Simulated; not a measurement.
# Li5Ta3: one candidate of a structure search

Where does this trial cell of Li5Ta3 go when cell and atoms are let free?

Method: DFT PBE, scalar-relativistic, plane waves, PAW.

## Step 1: The starting structure

It takes space group Im-3m (No. 229, cubic). Conventional cell: a = 5.905 Å, b = 5.905 Å, c = 5.905 Å, α = 90.00°, β = 90.00°, γ = 90.00°. Li (site symmetry m-3m) has 8 Li at 2.56 Å as nearest neighbours. Li (site symmetry -3m) has 2 Li at 2.56 Å and 6 Ta at 2.56 Å as nearest neighbours. Around Ta (site symmetry 4/mmm) lie 8 Li at 2.56 Å.

Structure file:

```
CELL_PARAMETERS angstrom
-2.95253 2.95253 2.95253
2.95253 -2.95253 2.95253
2.95253 2.95253 -2.95253
ATOMIC_POSITIONS crystal
Li 0.00000 0.00000 0.00000
Li 0.00000 0.00000 0.50000
Li 0.00000 0.50000 0.00000
Li 0.50000 0.00000 0.00000
Li 0.50000 0.50000 0.50000
Ta 0.00000 0.50000 0.50000
Ta 0.50000 0.50000 0.00000
Ta 0.50000 0.00000 0.50000
```

A structure generator made this guess: species swapped into a database cell of Fe5Co3 (Im-3m, No. 229), with Li on the Fe sites and Ta on the Co sites. The dimensions are guesses.

## Step 2: The guess as it stands, on a coarse mesh

input.yaml reads:

```yaml
crystal:
  lattice:
    - [-2.95253486, 2.95253486, 2.95253486]
    - [2.95253486, -2.95253486, 2.95253486]
    - [2.95253486, 2.95253486, -2.95253486]
  atoms:
    - { symbol: Li, position: [0.0, 0.0, 0.0] }
    - { symbol: Li, position: [0.0, 0.0, 0.5] }
    - { symbol: Li, position: [0.0, 0.5, 0.0] }
    - { symbol: Li, position: [0.5, 0.0, 0.0] }
    - { symbol: Li, position: [0.5, 0.5, 0.5] }
    - { symbol: Ta, position: [0.0, 0.5, 0.5] }
    - { symbol: Ta, position: [0.5, 0.5, 0.0] }
    - { symbol: Ta, position: [0.5, 0.0, 0.5] }
basis:
  ecutwfc: 420
kpoints:
  mp_grid: { grid: [4, 4, 4] }
hamiltonian:
  xc: pbe
scf:
  occupations: { method: gaussian, width: 0.1 }
  lower_state_search: "off"
output:
  forces: true
  stress: true
  eigenvalues: true
```

Launch:

```sh
$ dft run input.yaml --threads 1 --pin off --max-ram 2048MiB --backend cpu --events-out ev --progress --plain --runs-dir out
```

The log of the run, cut to the lines that bear on the results:

```text
Warning: RAYON_NUM_THREADS=1 ignored (pool sized by the plan → 1); use --threads N
[...]
Pseudopotentials: kind: paw
Pseudopotential: Li, paw, valence charge 3, recommended cutoff 420 eV (normal), Li.paw
Pseudopotential: Ta, paw, valence charge 13, recommended cutoff 420 eV (normal), Ta.paw
Functional definition: PBE
[...]
Crystal: 8 atoms, lattice volume = 102.954 Å³
Basis set: ecut = 420 eV, 1985 PW (Γ), exchange–correlation on 72×72×72 points (8 copies of the dense FFT grid, shifted against one another)
Bands: 35, of which v1, the nominal top of the filled ones, is band 27 counted from 1 (26 counted from 0)
Symmetry: 48 space group operations
Space group: Im-3m (ITA 229), of the structure as read, at distance tolerance 4.7e-5 Å
k-points: 8 of 64
[...]
SCF iter   1: F=—  HF=-30813.600854 eV  |F-HF|=—  |Δ(HF+E_count)|=         —  Δρ=6.67e-3  dr2=7.84e-2  ethr=1.77e-3  ⟨swp⟩=5.6  Hψ=1128  notcnv=0
[...]
SCF iter   6: F=-30813.578791 eV  HF=-30813.578791 eV  |F-HF|=2.03e-9  |Δ(HF+E_count)|=   4.85e-7  Δρ=8.47e-6  dr2=6.39e-8  ethr=1.85e-10  ⟨swp⟩=6.8  Hψ=1389  notcnv=0
[...]
SCF converged after 6 iterations
Free energy (F): -30813.578791 eV
[...]
E sigma→0 (E₀):  -30813.562107 eV
Entropy (-TS):   -0.033367 eV (-4.171 meV/atom)
Fermi energy:    11.638501 eV
[...]
--- Forces (eV/Å), atoms counted from 1 ---
  atom   1  Li    -0.00000000     0.00000000     0.00000000
  atom   2  Li     0.00000000    -0.00000000    -0.00000000
  atom   3  Li     0.00000000    -0.00000000     0.00000000
  atom   4  Li     0.00000000    -0.00000000    -0.00000000
  atom   5  Li     0.00000000    -0.00000000     0.00000000
  atom   6  Ta     0.00000000    -0.00000000    -0.00000000
  atom   7  Ta     0.00000000    -0.00000000     0.00000000
  atom   8  Ta     0.00000000     0.00000000     0.00000000
[...]
--- Stress (GPa, compression-positive) ---
       17.985856      -0.000000       0.000000
        0.000000      17.985856      -0.000000
       -0.000000      -0.000000      17.985856
  P = ⅓ Tr σ = 17.9859 GPa (179.859 kbar)
--- Band table (eV; the first three rows and the last of 8) ---
[...]
```

It took 1.8 s on 1 thread of Arm Neoverse V2, shared host; peak memory 0.34 GiB.

From the probe: pressure 18.0 GPa, largest force 0.00 eV/Å, gap on this mesh none (metal). A cheap, loose relaxation comes first.

## Step 3: Coarse relaxation

Edit input.yaml of step 2 so:

```diff
@@ -27 +27,6 @@
   eigenvalues: true
+relax:
+  adjacent_minimum: "off"
+  f_tol: 0.04
+  max_steps: 70
+  cell: { stress_tol: 0.4 }
```

Launch:

```sh
$ dft run input.yaml --threads 1 --pin off --max-ram 2048MiB --backend cpu --events-out ev --progress --plain --runs-dir out
```

The log of the run:

```text
Warning: RAYON_NUM_THREADS=1 ignored (pool sized by the plan → 1); use --threads N
Engine: dft, aarch64-unknown-linux-gnu
[... 4 set-up lines as earlier in the session ...]
  parameter kappa = 0.804
  parameter beta = 0.06672455060314922
  exchange = pbe_x(kappa = kappa, mu = beta*pi^2/3)
  correlation = pbe_c(beta = beta)
Crystal: 8 atoms, lattice volume = 102.954 Å³
Basis set: ecut = 420 eV, 1985 PW (Γ), exchange–correlation on 72×72×72 points (8 copies of the dense FFT grid, shifted against one another)
Bands: 35, of which v1, the nominal top of the filled ones, is band 27 counted from 1 (26 counted from 0)
[... 2 set-up lines as earlier in the session ...]
k-points: 8 of 64
Non-local potential: Li, projectors of the file, l = 0: 3, l = 1: 2, l = 2: 1
Non-local potential: Ta, projectors of the file, l = 0: 3, l = 1: 2, l = 2: 2, l = 3: 1
PAW form: soft (Blöchl's): semilocal exchange-correlation on the pseudo side does not see the compensation charge
PAW one-centre angular grid: Li, 110 points (default); XC on 64 Gauss nodes
PAW one-centre angular grid: Ta, 590 points (default); XC on 64 Gauss nodes
Initial density: superposition of atomic densities (neutral atoms: chi_scale 0, normalization atom), corrected by the library's trained network
Initial wavefunctions: pseudopotential atomic-orbital guess
Functional: x = pbe(κ = 0.804, μ = 0.2195149727645171), c = pbe(β = 0.06672455060314922)
SCF iter   1: F=—  HF=-30813.600854 eV  |F-HF|=—  |Δ(HF+E_count)|=         —  Δρ=6.67e-3  dr2=7.84e-2  ethr=1.77e-3  ⟨swp⟩=5.6  Hψ=1128  notcnv=0
preconditioner: auto → Kerker (q_TF=auto, 2.450 Å⁻¹)  [metal: Δε(μ)=0.019 eV  Ē_g=3.621 eV  σ=0.100 eV  W_gap=0.11  n_scr=18 (ndim 8)  ℏωp=16.4 eV  f_vac=0.000  D(μ)=6.19/eV (n_scr^D=54)]
SCF iter   2: F=—  HF=-30813.585178 eV  |F-HF|=—  |Δ(HF+E_count)|=   1.57e-2  Δρ=3.45e-3  dr2=2.45e-2  ethr=1.45e-4  ⟨swp⟩=1.0  Hψ=344  notcnv=0
SCF iter   3: F=—  HF=-30813.578988 eV  |F-HF|=—  |Δ(HF+E_count)|=   6.19e-3  Δρ=5.89e-4  dr2=5.84e-4  ethr=4.53e-5  ⟨swp⟩=2.0  Hψ=322  notcnv=0
SCF iter   4: F=—  HF=-30813.578783 eV  |F-HF|=—  |Δ(HF+E_count)|=   2.06e-4  Δρ=1.21e-4  dr2=2.58e-5  ethr=1.08e-6  ⟨swp⟩=2.0  Hψ=330  notcnv=0
SCF iter   5: F=—  HF=-30813.578791 eV  |F-HF|=—  |Δ(HF+E_count)|=   8.39e-6  Δρ=4.12e-5  dr2=2.26e-6  ethr=4.78e-8  ⟨swp⟩=2.0  Hψ=324  notcnv=0
SCF iter   6: F=-30813.578791 eV  HF=-30813.578791 eV  |F-HF|=2.03e-9  |Δ(HF+E_count)|=   4.85e-7  Δρ=8.47e-6  dr2=6.39e-8  ethr=1.85e-10  ⟨swp⟩=6.8  Hψ=1389  notcnv=0
SCF 1 converged in 6 iterations: F = -30813.578791 eV  dr2 = 6.39e-8
relax step   1: F+E_penalty+E_count = -30813.57879065 eV  Δ(F+E_penalty+E_count) = +0.000e0 eV  max|allowed force component| = 1.589e-29 eV/Å  Δτ_max = 0.0000 Å  P = +17.986 GPa  Ω = 102.954 Å³  (6 SCF iters, dr2 threshold 1.00e-7 eV, accepted)
Crystal: 8 atoms, lattice volume = 118.757 Å³
Basis set: ecut = 420 eV, 2315 PW (Γ), exchange–correlation on 72×72×72 points (8 copies of the dense FFT grid, shifted against one another)
Initial density: handed on by an earlier stage of this run
Initial wavefunctions: those handed on with the density
iter 1 solved again at ethr=1.81e-5 eV; its pass at ethr=3.10e-3 eV (dr2=9.76e-3 eV) is discarded
SCF iter   1: F=—  HF=-30814.513019 eV  |F-HF|=—  |Δ(HF+E_count)|=         —  Δρ=3.29e-3  dr2=9.78e-3  ethr=1.81e-5  ⟨swp⟩=1.2  Hψ=1498  notcnv=0
preconditioner: auto → Kerker (q_TF=auto, 2.392 Å⁻¹)  [metal: Δε(μ)=0.022 eV  Ē_g=3.189 eV  σ=0.100 eV  W_gap=0.12  n_scr=18 (ndim 8)  ℏωp=15.2 eV  f_vac=0.000  D(μ)=7.58/eV (n_scr^D=78)]
SCF iter   2: F=—  HF=-30814.510727 eV  |F-HF|=—  |Δ(HF+E_count)|=   2.29e-3  Δρ=2.06e-3  dr2=3.83e-3  ethr=1.81e-5  ⟨swp⟩=1.0  Hψ=280  notcnv=0
SCF iter   3: F=—  HF=-30814.510351 eV  |F-HF|=—  |Δ(HF+E_count)|=   3.76e-4  Δρ=3.36e-4  dr2=1.20e-4  ethr=7.09e-6  ⟨swp⟩=2.9  Hψ=466  notcnv=0
SCF iter   4: F=—  HF=-30814.510337 eV  |F-HF|=—  |Δ(HF+E_count)|=   1.38e-5  Δρ=6.89e-5  dr2=7.36e-6  ethr=2.23e-7  ⟨swp⟩=1.0  Hψ=280  notcnv=0
iter 5 did not close the SCF: its close was put off for the readings that it lacked (scf_convergence_deferred on its scf_iter line)
SCF iter   5: F=-30814.510334 eV  HF=-30814.510335 eV  |F-HF|=3.39e-7  |Δ(HF+E_count)|=   2.71e-6  Δρ=1.53e-5  dr2=5.90e-7  ethr=1.36e-8  ⟨swp⟩=2.0  Hψ=456  notcnv=0
SCF iter   6: F=-30814.510335 eV  HF=-30814.510335 eV  |F-HF|=2.44e-8  |Δ(HF+E_count)|=   1.59e-7  Δρ=4.37e-6  dr2=4.59e-8  ethr=1.09e-9  ⟨swp⟩=3.0  Hψ=893  notcnv=0
SCF 2 converged in 6 iterations: F = -30814.510335 eV  dr2 = 4.59e-8
relax step   2: F+E_penalty+E_count = -30814.51033452 eV  Δ(F+E_penalty+E_count) = -9.315e-1 eV  max|allowed force component| = 1.696e-29 eV/Å  Δτ_max = 0.0000 Å  P = +2.585 GPa  Ω = 118.757 Å³  energy of the carried Pulay correction = -2.741e-3 eV  (6 SCF iters, dr2 threshold 8.00e-7 eV, accepted)
Crystal: 8 atoms, lattice volume = 121.894 Å³
Basis set: ecut = 420 eV, 2347 PW (Γ), exchange–correlation on 72×72×72 points (8 copies of the dense FFT grid, shifted against one another)
iter 1 solved again at ethr=8.13e-7 eV; its pass at ethr=3.10e-3 eV (dr2=4.39e-4 eV) is discarded
SCF iter   1: F=—  HF=-30814.540104 eV  |F-HF|=—  |Δ(HF+E_count)|=         —  Δρ=6.76e-4  dr2=5.55e-4  ethr=8.13e-7  ⟨swp⟩=3.0  Hψ=1438  notcnv=0
preconditioner: auto → Kerker (q_TF=auto, 2.382 Å⁻¹)  [metal: Δε(μ)=0.018 eV  Ē_g=3.122 eV  σ=0.100 eV  W_gap=0.10  n_scr=18 (ndim 8)  ℏωp=15.0 eV  f_vac=0.000  D(μ)=7.72/eV (n_scr^D=78)]
SCF iter   2: F=—  HF=-30814.539916 eV  |F-HF|=—  |Δ(HF+E_count)|=   1.88e-4  Δρ=4.03e-4  dr2=1.84e-4  ethr=8.13e-7  ⟨swp⟩=1.8  Hψ=297  notcnv=0
SCF iter   3: F=—  HF=-30814.539884 eV  |F-HF|=—  |Δ(HF+E_count)|=   3.25e-5  Δρ=6.48e-5  dr2=4.68e-6  ethr=3.40e-7  ⟨swp⟩=2.0  Hψ=334  notcnv=0
iter 4 did not close the SCF: its close was put off for the readings that it lacked (scf_convergence_deferred on its scf_iter line)
SCF iter   4: F=-30814.539884 eV  HF=-30814.539884 eV  |F-HF|=1.32e-7  |Δ(HF+E_count)|=   3.87e-7  Δρ=1.08e-5  dr2=2.55e-7  ethr=8.66e-9  ⟨swp⟩=1.8  Hψ=332  notcnv=0
iter 5 did not close the SCF: its close was put off for the readings that it lacked (scf_convergence_deferred on its scf_iter line)
SCF iter   5: F=-30814.539884 eV  HF=-30814.539884 eV  |F-HF|=1.55e-8  |Δ(HF+E_count)|=   5.90e-8  Δρ=3.03e-6  dr2=2.69e-8  ethr=4.72e-10  ⟨swp⟩=2.0  Hψ=354  notcnv=0
SCF iter   6: F=-30814.539884 eV  HF=-30814.539884 eV  |F-HF|=9.35e-10  |Δ(HF+E_count)|=   8.09e-9  Δρ=8.71e-7  dr2=1.83e-9  ethr=4.99e-11  ⟨swp⟩=1.9  Hψ=865  notcnv=0
SCF 3 converged in 6 iterations: F = -30814.539884 eV  dr2 = 1.83e-9
relax step   3: F+E_penalty+E_count = -30814.53988386 eV  Δ(F+E_penalty+E_count) = -2.955e-2 eV  max|allowed force component| = 1.715e-29 eV/Å  Δτ_max = 0.0000 Å  P = +0.528 GPa  Ω = 121.894 Å³  energy of the carried Pulay correction = -3.239e-3 eV  (6 SCF iters, dr2 threshold 8.00e-7 eV, accepted)
Crystal: 8 atoms, lattice volume = 122.771 Å³
iter 1 solved again at ethr=7.91e-8 eV; its pass at ethr=3.10e-3 eV (dr2=4.27e-5 eV) is discarded
SCF iter   1: F=—  HF=-30814.541213 eV  |F-HF|=—  |Δ(HF+E_count)|=         —  Δρ=1.91e-4  dr2=4.69e-5  ethr=7.91e-8  ⟨swp⟩=3.2  Hψ=1365  notcnv=0
preconditioner: auto → Kerker (q_TF=auto, 2.379 Å⁻¹)  [metal: Δε(μ)=0.085 eV  Ē_g=3.106 eV  σ=0.100 eV  W_gap=0.39  n_scr=18 (ndim 8)  ℏωp=15.0 eV  f_vac=0.000  D(μ)=7.74/eV (n_scr^D=78)]
SCF iter   2: F=—  HF=-30814.541177 eV  |F-HF|=—  |Δ(HF+E_count)|=   3.60e-5  Δρ=1.13e-4  dr2=1.53e-5  ethr=7.91e-8  ⟨swp⟩=1.4  Hψ=283  notcnv=0
iter 3 did not close the SCF: its close was put off for the readings that it lacked (scf_convergence_deferred on its scf_iter line)
SCF iter   3: F=-30814.541174 eV  HF=-30814.541174 eV  |F-HF|=4.80e-9  |Δ(HF+E_count)|=   2.85e-6  Δρ=1.76e-5  dr2=3.41e-7  ethr=2.84e-8  ⟨swp⟩=2.0  Hψ=339  notcnv=0
iter 4 did not close the SCF: its close was put off for the readings that it lacked (scf_convergence_deferred on its scf_iter line)
SCF iter   4: F=-30814.541174 eV  HF=-30814.541174 eV  |F-HF|=8.84e-9  |Δ(HF+E_count)|=   3.53e-8  Δρ=2.80e-6  dr2=1.78e-8  ethr=6.31e-10  ⟨swp⟩=2.2  Hψ=417  notcnv=0
iter 5 did not close the SCF: its close was put off for the readings that it lacked (scf_convergence_deferred on its scf_iter line)
SCF iter   5: F=-30814.541174 eV  HF=-30814.541174 eV  |F-HF|=1.13e-9  |Δ(HF+E_count)|=   3.44e-9  Δρ=8.07e-7  dr2=1.92e-9  ethr=3.30e-11  ⟨swp⟩=2.0  Hψ=337  notcnv=0
SCF iter   6: F=-30814.541174 eV  HF=-30814.541174 eV  |F-HF|=6.91e-11  |Δ(HF+E_count)|=  6.08e-10  Δρ=2.45e-7  dr2=1.43e-10  ethr=3.56e-12  ⟨swp⟩=1.0  Hψ=777  notcnv=0
SCF 4 converged in 6 iterations: F = -30814.541174 eV  dr2 = 1.43e-10
relax step   4: F+E_penalty+E_count = -30814.54117378 eV  Δ(F+E_penalty+E_count) = -1.290e-3 eV  max|allowed force component| = 8.090e-29 eV/Å  Δτ_max = 0.0000 Å  P = -0.003 GPa  Ω = 122.771 Å³  energy of the carried Pulay correction = -3.376e-3 eV  (6 SCF iters, dr2 threshold 6.96e-7 eV, accepted)
Basis set: ecut = 420 eV, 2347 PW (Γ), exchange–correlation on 80×80×80 points (8 copies of the dense FFT grid, shifted against one another)
Initial wavefunctions: pseudopotential atomic-orbital guess (no wavefunctions were taken with the density)
iter 1 solved again at ethr=6.16e-8 eV; its pass at ethr=3.10e-3 eV (dr2=3.33e-5 eV) is discarded
SCF iter   1: F=—  HF=-30814.545149 eV  |F-HF|=—  |Δ(HF+E_count)|=         —  Δρ=7.17e-4  dr2=2.59e-5  ethr=6.16e-8  ⟨swp⟩=3.2  Hψ=1788  notcnv=0
preconditioner: auto → Kerker (q_TF=auto, 2.379 Å⁻¹)  [metal: Δε(μ)=0.019 eV  Ē_g=3.105 eV  σ=0.100 eV  W_gap=0.10  n_scr=18 (ndim 8)  ℏωp=15.0 eV  f_vac=0.000  D(μ)=7.74/eV (n_scr^D=78)]
SCF iter   2: F=—  HF=-30814.546553 eV  |F-HF|=—  |Δ(HF+E_count)|=   1.40e-3  Δρ=3.65e-4  dr2=6.79e-6  ethr=4.79e-8  ⟨swp⟩=1.0  Hψ=280  notcnv=0
SCF iter   3: F=—  HF=-30814.547053 eV  |F-HF|=—  |Δ(HF+E_count)|=   5.00e-4  Δρ=5.89e-6  dr2=7.34e-8  ethr=1.26e-8  ⟨swp⟩=2.1  Hψ=460  notcnv=0
SCF iter   4: F=—  HF=-30814.547051 eV  |F-HF|=—  |Δ(HF+E_count)|=   1.39e-6  Δρ=1.84e-6  dr2=1.14e-8  ethr=1.36e-10  ⟨swp⟩=2.0  Hψ=335  notcnv=0
iter 5 did not close the SCF: its close was put off for the readings that it lacked (scf_convergence_deferred on its scf_iter line)
SCF iter   5: F=-30814.547051 eV  HF=-30814.547051 eV  |F-HF|=5.24e-10  |Δ(HF+E_count)|=   2.61e-9  Δρ=5.24e-7  dr2=9.20e-10  ethr=2.11e-11  ⟨swp⟩=2.0  Hψ=334  notcnv=0
SCF iter   6: F=-30814.547051 eV  HF=-30814.547051 eV  |F-HF|=3.64e-12  |Δ(HF+E_count)|=  2.66e-10  Δρ=1.60e-7  dr2=4.31e-11  ethr=1.70e-12  ⟨swp⟩=2.1  Hψ=851  notcnv=0
SCF 5 converged in 6 iterations: F = -30814.547051 eV  dr2 = 4.31e-11
relax step   5: F+E_penalty+E_count = -30814.54705135 eV  Δ(F+E_penalty+E_count) = -5.878e-3 eV  max|allowed force component| = 7.923e-29 eV/Å  Δτ_max = 0.0000 Å  P = +0.032 GPa  Ω = 122.771 Å³  stress off target by 3.25e-2 GPa  SCF on the basis re-selected at this cell (its energy is not comparable with the rows above)  (6 SCF iters)
basis re-selected at this cell: Δ(F+E_penalty+E_count) = -5.878e-3 eV, ΔP = +0.036 GPa vs the last step (what re-selecting the basis moved, of the pressure what is left beyond the Pulay correction that the steps carried, after the strain that the cell walked since its last selection, with what the two solves' SCF thresholds leave and, on support functions, any second-order correction that the steps lacked; it is no measure of the basis error at this ecutwfc). The dense FFT grid was sized anew with the basis: this SCF ran on 40×40×40 points, the steps before it on 36×36×36, so part of this shift can come from that change (see relax.cell in the input reference). This SCF's stress stands 3.25e-2 GPa from its target on what of the cell is left free (relax.cell.stress_tol is 4.00e-1 GPa) and its largest allowed force component is 7.92e-29 eV/Å (relax.f_tol is 4.00e-2 eV/Å): within both
SCF converged after 6 iterations
Free energy (F): -30814.547051 eV
Harris-Foulkes:  -30814.547051 eV  (|F-HF|=3.64e-12)
Internal energy: -30814.508336 eV  (E = F + TS)
E sigma→0 (E₀):  -30814.527694 eV
Entropy (-TS):   -0.038716 eV (-4.839 meV/atom)
Fermi energy:    9.418871 eV
--- Per-component energies (eV) ---
  E_band       = -1000.318034
  E_kinetic    = 1201.659742
  E_local      = -3122.995606  (includes V_loc(G=0)·N_el)
  E_nonlocal   = -122.359682
  E_hartree    = 1057.691786
  E_xc         = -703.630275
  E_vxc        = -674.145365  (∫ρ·V_xc dr)
  E_paw        = -25292.651911  (= ΣΔE_a)
  E_vpaw       = -397.861409  (= ΣTr[D̂ρ^β])
  E_aug_tail   = 0.000658  (compensation charges beyond the density's cutoff)
  E_ewald      = -3832.223049
  E_smearing   = -0.038716  (= −TS)
  E_closure    = -0.000000  (closes the sum)
  Σ components = -30814.547051   (vs F -30814.547051, Δ=0.00e0)
--- Forces (eV/Å), atoms counted from 1 ---
  atom   1  Li    -0.00000000     0.00000000    -0.00000000
  atom   2  Li     0.00000000     0.00000000     0.00000000
  atom   3  Li     0.00000000    -0.00000000     0.00000000
  atom   4  Li     0.00000000    -0.00000000     0.00000000
  atom   5  Li    -0.00000000    -0.00000000     0.00000000
  atom   6  Ta     0.00000000    -0.00000000     0.00000000
  atom   7  Ta     0.00000000    -0.00000000     0.00000000
  atom   8  Ta     0.00000000     0.00000000     0.00000000
  max |Σ_I F_I| component: 2.59e-28 eV/Å
--- Stress (GPa, compression-positive) ---
        0.032469      -0.000000       0.000000
       -0.000000       0.032469       0.000000
        0.000000      -0.000000       0.032469
  P = ⅓ Tr σ = 0.0325 GPa (0.325 kbar)
--- Band table (eV; the first three rows and the last of 8) ---
  k-point 0: bands = ["-58.5416", "-58.5190", "-58.5190", "-35.8875", "-35.1436", "-35.1327", "-35.1327", "-35.1327", "-25.1686", "-25.1686", "-25.1686", "-25.0601", "-25.0601", "-25.0601", "-24.7324", "-24.7324", "-24.7324", "3.5800", "7.6182", "7.6182", "7.6182", "7.7503", "7.7503", "8.5129", "9.9459", "9.9459", "9.9459", "10.2345", "10.2345", "10.3631", "10.3631", "10.3631", "11.0888", "11.0888", "11.0888"]
  k-point 1: bands = ["-58.5387", "-58.5219", "-58.5190", "-35.8874", "-35.1425", "-35.1349", "-35.1330", "-35.1329", "-25.1689", "-25.1676", "-25.1670", "-25.0590", "-25.0128", "-25.0125", "-24.7811", "-24.7806", "-24.7327", "4.0441", "7.1838", "7.5830", "7.7412", "7.8183", "7.8313", "8.5018", "8.5397", "9.1164", "9.4764", "9.6569", "9.7402", "9.9878", "10.9749", "11.1490", "11.5992", "11.7217", "11.9637"]
  k-point 2: bands = ["-58.5340", "-58.5265", "-58.5191", "-35.8872", "-35.1394", "-35.1392", "-35.1332", "-35.1330", "-25.1691", "-25.1665", "-25.1655", "-25.0580", "-24.8989", "-24.8989", "-24.8965", "-24.8946", "-24.7330", "4.9690", "5.9284", "7.3057", "7.5526", "8.1699", "8.2336", "8.3665", "8.5875", "8.6793", "9.3341", "9.4615", "9.6136", "10.0654", "10.1073", "10.7987", "11.4392", "11.9853", "12.2857"]
  k-point 7: bands = ["-58.5339", "-58.5339", "-58.5117", "-35.8868", "-35.1405", "-35.1405", "-35.1405", "-35.1265", "-25.1704", "-25.1704", "-25.1704", "-25.0505", "-25.0505", "-25.0505", "-24.7326", "-24.7326", "-24.7326", "5.2046", "5.2046", "6.2584", "7.5671", "7.5671", "7.5671", "8.4239", "8.7239", "8.7239", "8.7239", "10.3224", "10.3224", "10.3224", "10.3289", "10.3289", "12.0668", "12.0668", "12.0668"]
--- Relaxed structure (4 steps of the walk, 4 accepted, 1 SCFs on fresh bases) ---
  F+E_penalty+E_count = -30814.54705135 eV   max|allowed force component| = 7.923e-29 eV/Å   (the final SCF, on the basis selected at the relaxed cell)
  cell:  # Å, volume = 122.7709 Å³
    - [-3.1309665494332086, 3.1309665494332086, 3.1309665494332086]
    - [3.1309665494332086, -3.1309665494332086, 3.1309665494332086]
    - [3.1309665494332086, 3.1309665494332086, -3.1309665494332086]
  atoms:
    - { symbol: Li, position: [-4.618314470749679e-37, -8.631470493803852e-36, -4.4431370254338557e-36] }
    - { symbol: Li, position: [0.0, 0.0, 0.49999999999999994] }
    - { symbol: Li, position: [0.0, 0.49999999999999994, 0.0] }
    - { symbol: Li, position: [0.49999999999999994, 0.0, 0.0] }
    - { symbol: Li, position: [0.49999999999999994, 0.49999999999999994, 0.49999999999999994] }
    - { symbol: Ta, position: [-5.918552973436723e-34, 0.49999999999999994, 0.49999999999999994] }
    - { symbol: Ta, position: [0.49999999999999994, 0.49999999999999994, -3.5304325565894287e-34] }
    - { symbol: Ta, position: [0.49999999999999994, -1.7371350546210708e-34, 0.49999999999999994] }
```

Run time: 9.8 s. Hardware: 1 thread of Arm Neoverse V2, shared host; peak memory 0.37 GiB.

The steps of the relaxation:

| step | energy from step 1 (eV/cell) | largest force component (eV/Å) | pressure (GPa) | volume (Å³) |
| --- | --- | --- | --- | --- |
| 1 | 0.0000 | 0.0000 | 17.99 | 102.95 |
| 2 | -0.9315 | 0.0000 | 2.58 | 118.76 |
| 3 | -0.9611 | 0.0000 | 0.53 | 121.89 |
| 4 | -0.9624 | 0.0000 | 0.00 | 122.77 |
| 5 | -0.9683 | 0.0000 | 0.03 | 122.77 |

Step 1 is the start. Step 5 repeats the geometry before it on a plane-wave basis chosen anew for that cell, so its energy need not be comparable with the rows above.

Lengths and angles in the start's conventional setting:

|  | before | after | change |
| --- | --- | --- | --- |
| a (Å) | 5.905 | 6.262 | +6.0 % |
| b (Å) | 5.905 | 6.262 | +6.0 % |
| c (Å) | 5.905 | 6.262 | +6.0 % |
| volume (Å³/atom) | 12.87 | 15.35 | +19.2 % |
| shortest distance (Å) | 2.557 | 2.711 | +6.0 % |
| space group (0.01 Å) | Im-3m | Im-3m | same |

The run keeps the 48 symmetry operations of the start, so it could not have lowered the symmetry.

(Continued in part 2 of 2.)
